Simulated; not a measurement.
**SrCaPb6: a trial structure relaxed**

Where does SrCaPb6 go from the start given, structure listed in a database for this formula (P4/mmm, No. 123)?

Computed with an electronic-structure code (DFT r2SCAN, scalar-relativistic, plane waves, PAW, unless a step's input says otherwise).

## (1) The starting structure

The structure is tetragonal, space group P4/mmm (No. 123). Conventional cell: a = 4.961 Å, b = 4.961 Å, c = 9.912 Å, α = 90.00°, β = 90.00°, γ = 90.00°. Sr (site symmetry 4/mmm) is surrounded by 12 Pb at 3.51 to 3.54 Å. Ca (site symmetry 4/mmm) has 12 Pb at 3.47 to 3.51 Å in its first shell of neighbours. Pb (site symmetry 2mm) has 2 Ca at 3.47 Å and 8 Pb at 3.47 to 3.54 Å and 2 Sr at 3.54 Å in its first shell of neighbours. Pb (site symmetry 4/mmm) has 8 Pb at 3.47 Å and 4 Ca at 3.51 Å in its first shell of neighbours. Pb (site symmetry 4/mmm) is surrounded by 4 Sr at 3.51 Å and 8 Pb at 3.54 Å.

Coordinates:

```
CELL_PARAMETERS angstrom
4.96147 0.00000 0.00000
0.00000 4.96147 0.00000
0.00000 0.00000 9.91244
ATOMIC_POSITIONS crystal
Sr 0.00000 0.00000 0.50000
Ca 0.00000 0.00000 0.00000
Pb 0.50000 0.00000 0.24479
Pb 0.50000 0.00000 0.75521
Pb 0.00000 0.50000 0.24479
Pb 0.00000 0.50000 0.75521
Pb 0.50000 0.50000 0.00000
Pb 0.50000 0.50000 0.50000
```

## (2) Quick check of gap, pressure and forces

input.yaml reads:

```yaml
crystal:
  lattice:
    - [4.96146953, 0.0, 0.0]
    - [0.0, 4.96146953, 0.0]
    - [0.0, 0.0, 9.91244194]
  atoms:
    - { symbol: Sr, position: [0.0, 0.0, 0.5] }
    - { symbol: Ca, position: [0.0, 0.0, 0.0] }
    - { symbol: Pb, position: [0.5, 0.0, 0.2447949] }
    - { symbol: Pb, position: [0.5, 0.0, 0.7552051] }
    - { symbol: Pb, position: [0.0, 0.5, 0.2447949] }
    - { symbol: Pb, position: [0.0, 0.5, 0.7552051] }
    - { symbol: Pb, position: [0.5, 0.5, 0.0] }
    - { symbol: Pb, position: [0.5, 0.5, 0.5] }
basis:
  ecutwfc: 500
kpoints:
  mp_grid: { grid: [4, 4, 2] }
hamiltonian:
  xc: r2scan
scf:
  occupations: { method: gaussian, width: 0.1 }
  lower_state_search: "off"
output:
  forces: true
  stress: true
  eigenvalues: true
```

Run with:

```sh
dft run input.yaml --threads 1 --pin off --max-ram 2560MiB --backend cpu --events-out ev --progress --plain --runs-dir out
```

The program printed (excerpt; [...] marks lines left out):

```text
Warning: RAYON_NUM_THREADS=1 ignored (pool sized by the plan → 1); use --threads N
[...]
Pseudopotentials: kind: paw
Pseudopotential: Sr, paw, valence charge 10, recommended cutoff 500 eV (meta_gga), Sr.paw
Pseudopotential: Ca, paw, valence charge 10, recommended cutoff 500 eV (meta_gga), Ca.paw
Pseudopotential: Pb, paw, valence charge 14, recommended cutoff 500 eV (meta_gga), Pb.paw
Functional definition: r2SCAN
[...]
Crystal: 8 atoms, lattice volume = 244.006 Å³
Basis set: ecut = 500 eV, 6153 PW (Γ), exchange–correlation on 160×160×300 points (64 copies of the dense FFT grid, shifted against one another)
Bands: 63, of which v1, the nominal top of the filled ones, is band 52 counted from 1 (51 counted from 0)
Symmetry: 16 space group operations
Space group: P4/mmm (ITA 123), of the structure as read, at distance tolerance 6.2e-5 Å
k-points: 12 of 32
[...]
SCF iter   1: F=-76904.889558 eV  HF=-76904.919834 eV  |F-HF|=3.03e-2  |Δ(HF+E_count)|=         —  Δρ=6.93e-3  dr2=1.85e-1  dr2_τ=1.84e-2  ethr=1.77e-3  ⟨swp⟩=11.5  Hψ=4157  notcnv=0  defer=1
[...]
SCF iter   8: F=-76904.989809 eV  HF=-76904.989809 eV  |F-HF|=8.41e-9  |Δ(HF+E_count)|=   2.73e-7  Δρ=3.34e-6  dr2=6.74e-8  dr2_τ=1.98e-9  ethr=9.62e-11  ⟨swp⟩=14.1  Hψ=3859  notcnv=0
[...]
SCF converged after 8 iterations
Free energy (F): -76904.989809 eV
[...]
E sigma→0 (E₀):  -76904.972421 eV
Entropy (-TS):   -0.034775 eV (-4.347 meV/atom)
Fermi energy:    10.129687 eV
[...]
--- Forces (eV/Å), atoms counted from 1 ---
  atom   1  Sr    -0.00000000    -0.00000000     0.00000000
  atom   2  Ca    -0.00000000     0.00000000     0.00000000
  atom   3  Pb     0.00000000     0.00000000    -0.02785912
  atom   4  Pb     0.00000000     0.00000000     0.02785912
  atom   5  Pb     0.00000000     0.00000000    -0.02785912
  atom   6  Pb     0.00000000     0.00000000     0.02785912
  atom   7  Pb     0.00000000     0.00000000     0.00000000
  atom   8  Pb     0.00000000     0.00000000     0.00000000
[...]
--- Stress (GPa, compression-positive) ---
        0.729183       0.000000       0.000000
        0.000000       0.729183       0.000000
        0.000000       0.000000       0.654610
  P = ⅓ Tr σ = 0.7043 GPa (7.043 kbar)
--- Band table (eV; the first three rows and the last of 12) ---
[...]
```

It took 32 s on 1 thread of Arm Neoverse V2, shared host; peak memory 1 GiB.

The probe gives pressure 0.7 GPa, largest force 0.03 eV/Å, gap on this mesh none (metal). By this gap the next run takes a mesh of 8×8×4.

## (3) Relaxing cell and atoms

input.yaml, as its differences from that of step 2:

```diff
@@ -17,3 +17,3 @@
 kpoints:
-  mp_grid: { grid: [4, 4, 2] }
+  mp_grid: { grid: [8, 8, 4] }
 hamiltonian:
@@ -22,3 +22,2 @@
   occupations: { method: gaussian, width: 0.1 }
-  lower_state_search: "off"
 output:
@@ -27 +26,6 @@
   eigenvalues: true
+relax:
+  adjacent_minimum: "off"
+  f_tol: 0.01
+  max_steps: 80
+  cell: { stress_tol: 0.05 }
```

Run with:

```sh
dft run input.yaml --threads 1 --pin off --max-ram 2560MiB --backend cpu --events-out ev --progress --plain --runs-dir out
```

The program printed (excerpt; [...] marks lines left out):

```text
Warning: RAYON_NUM_THREADS=1 ignored (pool sized by the plan → 1); use --threads N
[...]
Pseudopotentials: kind: paw
Pseudopotential: Sr, paw, valence charge 10, recommended cutoff 500 eV (meta_gga), Sr.paw
Pseudopotential: Ca, paw, valence charge 10, recommended cutoff 500 eV (meta_gga), Ca.paw
Pseudopotential: Pb, paw, valence charge 14, recommended cutoff 500 eV (meta_gga), Pb.paw
Functional definition: r2SCAN
[...]
Crystal: 8 atoms, lattice volume = 244.006 Å³
Basis set: ecut = 500 eV, 6153 PW (Γ), exchange–correlation on 160×160×300 points (64 copies of the dense FFT grid, shifted against one another)
Bands: 63, of which v1, the nominal top of the filled ones, is band 52 counted from 1 (51 counted from 0)
Symmetry: 16 space group operations
Space group: P4/mmm (ITA 123), of the structure as read, at distance tolerance 6.2e-5 Å
k-points: 45 of 256
[...]
  P = ⅓ Tr σ = -0.0045 GPa (-0.045 kbar)
--- Band table (eV; the first three rows and the last of 45) ---
[...]
--- Relaxed structure (2 steps of the walk, 2 accepted, 1 SCFs on fresh bases) ---
  F+E_penalty+E_count = -76905.29586342 eV   max|allowed force component| = 6.423e-3 eV/Å   (the final SCF, on the basis selected at the relaxed cell)
  cell:  # Å, volume = 244.5079 Å³
    - [4.966633341938386, -3.8228775284652574e-35, 0.0]
    - [-3.8228775284652574e-35, 4.966633341938386, 0.0]
    - [0.0, 0.0, 9.912169497013872]
  atoms:
    - { symbol: Sr, position: [5.026911708464872e-88, 3.980333845527906e-37, 0.5] }
    - { symbol: Ca, position: [6.065270621756809e-37, 9.476985346495016e-38, 0.0] }
    - { symbol: Pb, position: [0.5, 9.47698534649504e-38, 0.24377949792336326] }
    - { symbol: Pb, position: [0.5, 9.47698534649504e-38, 0.7562205020766367] }
    - { symbol: Pb, position: [6.065270621756814e-37, 0.5, 0.24377949792336326] }
    - { symbol: Pb, position: [6.065270621756814e-37, 0.5, 0.7562205020766367] }
    - { symbol: Pb, position: [0.5, 0.5, 0.0] }
    - { symbol: Pb, position: [0.5, 0.5, 0.5] }
```

Wall time 4.8 min (1 thread of Arm Neoverse V2, shared host); peak memory 1.3 GiB.

Relaxation path:

```csv
step,E - E(step 1) (eV/cell),largest force component (eV/Å),pressure (GPa),volume (Å³)
1,0.0000,0.0286,0.07,244.01
2,-0.0006,0.0065,0.00,244.51
3,-0.0006,0.0064,0.00,244.51
```

Step 1 is the start. Step 3 repeats the geometry before it on a plane-wave basis chosen anew for that cell, so its energy need not be comparable with the rows above.

|  | before | after | change |
| --- | --- | --- | --- |
| a (Å) | 4.961 | 4.967 | +0.1 % |
| b (Å) | 4.961 | 4.967 | +0.1 % |
| c (Å) | 9.912 | 9.912 | 0.0 % |
| volume (Å³/atom) | 30.50 | 30.56 | +0.2 % |
| shortest distance (Å) | 3.470 | 3.465 | -0.2 % |
| space group (0.01 Å) | P4/mmm | P4/mmm | same |

Forces and stress were held to the start's 16 operations: a distortion of lower symmetry was not tested.

## (4) Results

Formation energies count from the elements, computed with the same settings in runs not shown here.

| quantity | value |
| --- | --- |
| cell | a = 4.967 Å, b = 4.967 Å, c = 9.912 Å, α = 90.00°, β = 90.00°, γ = 90.00° |
| space group | P4/mmm (No. 123) |
| volume | 30.56 Å³/atom |
| gap on the mesh | none (metal) |
| formation energy from the elements | -0.422 eV/atom |

The space group stayed P4/mmm, and from the first guess the volume went from 30.50 to 30.56 Å³/atom. With -0.42 eV/atom it lies under the elements, which doesn't yet make it stable against other compounds of them. Spin-orbit coupling is left out for Pb.
